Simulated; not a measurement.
**C2H6BGaO: single points with varied inputs**

Aim: run C2H6BGaO under a spread of inputs, and see what each costs and gives.

Method: the settings change from run to run; program: unnamed code, Gaussian basis.

## Step 1: The geometry

An earlier PBE0-D4 in a triple-zeta def2 set relaxation fixed the geometry.

11 atoms, charge 0, spin multiplicity 1.

Atoms are counted from 1 here; the program's logs count them from 0.

Bond lengths: B1–C2 1.528 Å, B1–H6 1.197 Å, B1–H7 1.197 Å, C2–Ga3 2.018 Å, C2–H8 1.094 Å, C2–H9 1.094 Å, Ga3–C4 2.184 Å, Ga3–O5 2.375 Å, C4–O5 1.263 Å, C4–H10 1.102 Å, C4–H11 1.102 Å. Angles: C2–B1–H6 120.1°, C2–B1–H7 120.1°, H6–B1–H7 119.7°, B1–C2–Ga3 101.6°, B1–C2–H8 118.5°, B1–C2–H9 118.5°, Ga3–C2–H8 102.1°, Ga3–C2–H9 102.1°, H8–C2–H9 110.5°, C2–Ga3–C4 122.6°, C2–Ga3–O5 90.8°, C4–Ga3–O5 31.8°, Ga3–C4–O5 82.5°, Ga3–C4–H10 103.5°, Ga3–C4–H11 103.5°, O5–C4–H10 121.0°, O5–C4–H11 121.0°, H10–C4–H11 114.4° and more.

## Step 2: wB97X/STO-3G

This run has unrestricted orbitals.

in.yaml

```yaml
crystal:
  periodic: [false, false, false]
  atoms:
    - {symbol: B, position_ang: [-0.633127, 0.900918, 1.089288]}
    - {symbol: C, position_ang: [-0.367779, -0.548994, 1.491412]}
    - {symbol: Ga, position_ang: [0.433841, -1.299686, -0.201525]}
    - {symbol: C, position_ang: [0.725684, -0.094860, -1.999035]}
    - {symbol: O, position_ang: [0.219430, 0.808182, -1.275504]}
    - {symbol: H, position_ang: [-1.697879, 1.213677, 0.641810]}
    - {symbol: H, position_ang: [0.190328, 1.742553, 1.301870]}
    - {symbol: H, position_ang: [-1.223796, -1.210354, 1.653025]}
    - {symbol: H, position_ang: [0.416669, -0.751320, 2.226311]}
    - {symbol: H, position_ang: [0.122888, -0.617012, -2.759749]}
    - {symbol: H, position_ang: [1.813752, -0.143103, -2.167905]}
basis:
  gaussian: {orbitals: STO-3G}
magnetization: {spin_polarized: true, initial_magnetization: 0}
hamiltonian: {xc: {name: wB97X}}
```

Started as:

```console
$ dft run in.yaml --threads 4 --pin off --events-out ev --progress --plain --max-ram 10444MiB
```

What it wrote (excerpt; [...] marks lines left out):

```text
Functional definition: wB97X
  name "wB97X"
  cite "Chai & Head-Gordon, J. Chem. Phys. 128, 084106 (2008) doi:10.1063/1.2834918"
  cite "Becke, J. Chem. Phys. 107, 8554 (1997) doi:10.1063/1.475007"
[...]
  # The coefficients of nought are those of the uniform gas.
[...]
      + exact_x_lr(omega)
[...]
      + integral(e_c_pw_opposite_spin*poly(b97_u_opposite, 1, cos1, cos2, cos3, cos4))
548 factors; integrals over basis functions are off by at most 7.4e-5 eV
190 factors; integrals over basis functions are off by at most 1.3e-6 eV
[...]
mean field -56592.72188576 eV, -2079.7441693769 hartree, gradient 4.6e-6 eV, S^2 0.727912; 7 other end points of the search recorded, 0 dependent functions left out
reference -56592.72186484 eV, -2079.7441686083 hartree; 31, 31 occupied and 13, 13 virtual orbitals, 548 factors
Total energy: -56592.72186484 eV, -2079.7441686083 hartree
```

Wall time 11 s (4 threads of Intel Xeon 6975P-C, shared host); peak memory 0.32 GiB.

⟨S²⟩ 0.728. The spin excess of 0.73 shows a contaminated determinant.

## Step 3: B2PLYP/def2-SVPD

Options: a grid of angular degree 47.

in.yaml: that of step 2 with these lines changed.

```diff
@@ -15,4 +15,4 @@
 basis:
-  gaussian: {orbitals: STO-3G}
-magnetization: {spin_polarized: true, initial_magnetization: 0}
-hamiltonian: {xc: {name: wB97X}}
+  gaussian: {orbitals: def2-SVPD, final_grid: {core_spheres: 20, valence_spheres: 16, degree: 47}}
+hamiltonian: {xc: {name: B2PLYP}}
+output: {forces: true}
```

Launched as before.

What it wrote (excerpt; [...] marks lines left out):

```text
Functional definition: B2PLYP
  name "B2PLYP"
  cite "Grimme, J. Chem. Phys. 124, 034108 (2006) doi:10.1063/1.2148954"
  cite "Becke, Phys. Rev. A 38, 3098 (1988) doi:10.1103/PhysRevA.38.3098"
  cite "Lee, Yang & Parr, Phys. Rev. B 37, 785 (1988) doi:10.1103/PhysRevB.37.785"
[...]
1661 factors; integrals over basis functions are off by at most 1.0e-3 eV
[...]
mean field -57239.11930746 eV, -2103.4988364807 hartree, gradient 4.6e-6 eV, S^2 0.000000; 0 other end points of the search recorded, 0 dependent functions left out
13 core orbitals not correlated: weight in the atoms' cores, before any rotation towards them, 1.000 or more for the frozen orbitals, at most 0.000 for the correlated occupied ones
reference -57239.11948713 eV, -2103.4988430834 hartree; 18, 18 occupied and 138, 138 virtual orbitals, 1661 factors
second order -27.12618976 eV of doubles, -0.00000000 eV of singles
[...]
Atom 1 at    -0.367779    -0.548994     1.491412 Å, force     0.028855    -0.068369    -0.025061 eV/Å
Atom 2 at     0.433841    -1.299686    -0.201525 Å, force     0.062282    -0.250791     0.024611 eV/Å
Atom 3 at     0.725684    -0.094860    -1.999035 Å, force     0.258048    -0.499142    -0.335602 eV/Å
Atom 4 at     0.219430     0.808182    -1.275504 Å, force    -0.315700     0.653853     0.377420 eV/Å
Atom 5 at    -1.697879     1.213677     0.641810 Å, force    -0.113685     0.038357    -0.052995 eV/Å
Atom 6 at     0.190328     1.742553     1.301870 Å, force     0.089725     0.095502     0.018047 eV/Å
Atom 7 at    -1.223796    -1.210354     1.653025 Å, force    -0.178549    -0.126289     0.037297 eV/Å
Atom 8 at     0.416669    -0.751320     2.226311 Å, force     0.155234    -0.032278     0.153144 eV/Å
Atom 9 at     0.122888    -0.617012    -2.759749 Å, force    -0.096115    -0.045812    -0.162378 eV/Å
Atom 10 at     1.813752    -0.143103    -2.167905 Å, force     0.179525     0.030643    -0.065713 eV/Å
Dipole moment:     0.255462    -0.711480    -0.160858 e Å
```

It took 9 s on 4 threads of Intel Xeon 6975P-C, shared host; peak memory 0.67 GiB.

Largest force 0.818 eV/Å, dipole 3.71 D.

## Step 4: B2GP-PLYP/cc-pVTZ-DK

This run has charge +1, multiplicity 2, density fitting with cc-pVTZ-jkfit.

in.yaml: that of step 3 with these lines changed.

```diff
@@ -15,4 +15,5 @@
 basis:
-  gaussian: {orbitals: def2-SVPD, final_grid: {core_spheres: 20, valence_spheres: 16, degree: 47}}
-hamiltonian: {xc: {name: B2PLYP}}
-output: {forces: true}
+  gaussian: {orbitals: cc-pVTZ-DK, fitting: {mean_field: cc-pVTZ-jkfit}}
+total_charge: 1
+magnetization: {spin_polarized: true, initial_magnetization: 1}
+hamiltonian: {xc: {name: B2GP-PLYP}}
```

Same command.

What it wrote (excerpt; [...] marks lines left out):

```text
Functional definition: B2GP-PLYP
  name "B2GP-PLYP"
  cite "Karton, Tarnopolsky, Lamère, Schatz & Martin, J. Phys. Chem. A 112, 12868 (2008) doi:10.1021/jp801805p"
  cite "Becke, Phys. Rev. A 38, 3098 (1988) doi:10.1103/PhysRevA.38.3098"
  cite "Lee, Yang & Parr, Phys. Rev. B 37, 785 (1988) doi:10.1103/PhysRevB.37.785"
[...]
703 factors; integrals over basis functions are off by at most 7.0e-1 eV
[...]
mean field -57755.75071833 eV, -2122.4846906447 hartree, gradient 6.1e-6 eV, S^2 0.842568; 2 other end points of the search recorded, 0 dependent functions left out
13 core orbitals not correlated: weight in the atoms' cores, before any rotation towards them, 1.000 or more for the frozen orbitals, at most 0.000 for the correlated occupied ones
reference -57755.75084800 eV, -2122.4846954099 hartree; 18, 17 occupied and 216, 217 virtual orbitals, 703 factors
second order -24.99585448 eV of doubles, -0.00000000 eV of singles
Total energy: -57764.74935561 eV, -2122.8153844653 hartree
Relativity: scalar
```

Wall time 6 s (4 threads of Intel Xeon 6975P-C, shared host); peak memory 0.62 GiB.

⟨S²⟩ 0.843.

## Step 5: B3LYP5/ANO-RCC-VTZP

Set apart from the defaults: atoms shaken by 0.03 Å, a grid of angular degree 23, relativity set to scalar, high accuracy, the search for lower states set to full.

in.yaml

```yaml
crystal:
  periodic: [false, false, false]
  atoms:
    - {symbol: B, position_ang: [-0.594270, 0.898742, 1.053506]}
    - {symbol: C, position_ang: [-0.395566, -0.590412, 1.508125]}
    - {symbol: Ga, position_ang: [0.453302, -1.323362, -0.201077]}
    - {symbol: C, position_ang: [0.710346, -0.112694, -2.022935]}
    - {symbol: O, position_ang: [0.263228, 0.802867, -1.275358]}
    - {symbol: H, position_ang: [-1.672656, 1.256645, 0.641385]}
    - {symbol: H, position_ang: [0.166843, 1.710117, 1.299318]}
    - {symbol: H, position_ang: [-1.239143, -1.272289, 1.655123]}
    - {symbol: H, position_ang: [0.390738, -0.711603, 2.272743]}
    - {symbol: H, position_ang: [0.084029, -0.660441, -2.774925]}
    - {symbol: H, position_ang: [1.843019, -0.106204, -2.161436]}
basis:
  gaussian: {orbitals: ANO-RCC-VTZP, final_grid: {core_spheres: 8, valence_spheres: 7, degree: 23}}
hamiltonian: {xc: {name: B3LYP5}, pseudopotentials: {relativity: scalar}}
accuracy: high
scf: {lower_state_search: full}
output: {forces: true}
```

Launched as before.

What it wrote (excerpt; [...] marks lines left out):

```text
Functional definition: B3LYP5
  name "B3LYP5"
  cite "Stephens, Devlin, Chabalowski & Frisch, J. Phys. Chem. 98, 11623 (1994) doi:10.1021/j100096a001"
  cite "Becke, Phys. Rev. A 38, 3098 (1988) doi:10.1103/PhysRevA.38.3098"
  cite "Lee, Yang & Parr, Phys. Rev. B 37, 785 (1988) doi:10.1103/PhysRevB.37.785"
  cite "Vosko, Wilk & Nusair, Can. J. Phys. 58, 1200 (1980) doi:10.1139/p80-159"
[...]
4775 factors; integrals over basis functions are off by at most 4.2e-9 eV
[...]
mean field -57789.38315888 eV, -2123.7206600382 hartree, gradient 5.2e-8 eV, S^2 0.000000; 1 other end points of the search recorded, 0 dependent functions left out
[...]
reference -57789.38321051 eV, -2123.7206619356 hartree; 31, 31 occupied and 216, 216 virtual orbitals, 4775 factors
Total energy: -57789.38321051 eV, -2123.7206619356 hartree
Relativity: scalar
[...]
Atom 1 at    -0.395566    -0.590412     1.508125 Å, force     0.504817     1.060430    -0.172434 eV/Å
Atom 2 at     0.453302    -1.323362    -0.201077 Å, force     0.060706    -0.438441     0.207894 eV/Å
Atom 3 at     0.710346    -0.112694    -2.022935 Å, force     1.348052     0.166802    -0.131704 eV/Å
Atom 4 at     0.263228     0.802867    -1.275358 Å, force    -0.587058     0.093578    -0.169338 eV/Å
Atom 5 at    -1.672656     1.256645     0.641385 Å, force     0.351122    -0.202925    -0.043483 eV/Å
Atom 6 at     0.166843     1.710117     1.299318 Å, force     1.114202     0.773896     0.205181 eV/Å
Atom 7 at    -1.239143    -1.272289     1.655123 Å, force     0.101313     0.243137     0.015296 eV/Å
Atom 8 at     0.390738    -0.711603     2.272743 Å, force    -0.317467    -0.245762    -0.282101 eV/Å
Atom 9 at     0.084029    -0.660441    -2.774925 Å, force     0.430495     0.453621     0.420570 eV/Å
Atom 10 at     1.843019    -0.106204    -2.161436 Å, force    -1.181309    -0.460699    -0.304020 eV/Å
Dipole moment:     0.263977    -0.701094    -0.189964 e Å
```

Run time: 2.6 min. Hardware: 4 threads of Intel Xeon 6975P-C, shared host; peak memory 2.5 GiB.

Largest force 2.341 eV/Å, dipole 3.71 D.

## Step 6: r2SCANh/ANO-RCC-VTZP

in.yaml

```yaml
crystal:
  periodic: [false, false, false]
  atoms:
    - {symbol: B, position_ang: [-0.633127, 0.900918, 1.089288]}
    - {symbol: C, position_ang: [-0.367779, -0.548994, 1.491412]}
    - {symbol: Ga, position_ang: [0.433841, -1.299686, -0.201525]}
    - {symbol: C, position_ang: [0.725684, -0.094860, -1.999035]}
    - {symbol: O, position_ang: [0.219430, 0.808182, -1.275504]}
    - {symbol: H, position_ang: [-1.697879, 1.213677, 0.641810]}
    - {symbol: H, position_ang: [0.190328, 1.742553, 1.301870]}
    - {symbol: H, position_ang: [-1.223796, -1.210354, 1.653025]}
    - {symbol: H, position_ang: [0.416669, -0.751320, 2.226311]}
    - {symbol: H, position_ang: [0.122888, -0.617012, -2.759749]}
    - {symbol: H, position_ang: [1.813752, -0.143103, -2.167905]}
basis:
  gaussian: {orbitals: ANO-RCC-VTZP}
hamiltonian: {xc: {name: r2SCANh}}
```

The command is unchanged.

What it wrote (excerpt; [...] marks lines left out):

```text
Functional definition: r2SCANh
  name "r2SCANh"
  cite "Bursch, Neugebauer, Ehlert & Grimme, J. Chem. Phys. 156, 134105 (2022) doi:10.1063/5.0086040"
  cite "Furness, Kaplan, Ning, Perdew & Sun, J. Phys. Chem. Lett. 11, 8208 (2020) doi:10.1021/acs.jpclett.0c02405"
  cite "Furness, Kaplan, Ning, Perdew & Sun, J. Phys. Chem. Lett. 11, 9248 (2020) doi:10.1021/acs.jpclett.0c03077"
  parent r2scan
[...]
1724 factors; their error is unknown
[...]
mean field -57790.00611502 eV, -2123.7435532541 hartree, gradient 2.5e-5 eV, S^2 0.000000; 0 other end points of the search recorded, 0 dependent functions left out
reference -57790.00613863 eV, -2123.7435541216 hartree; 31, 31 occupied and 216, 216 virtual orbitals, 1724 factors
Total energy: -57790.00613863 eV, -2123.7435541216 hartree
Relativity: scalar
```

Wall time 4.9 s (4 threads of Intel Xeon 6975P-C, shared host); peak memory 0.74 GiB.

(Part 1 of 2 ends here.)
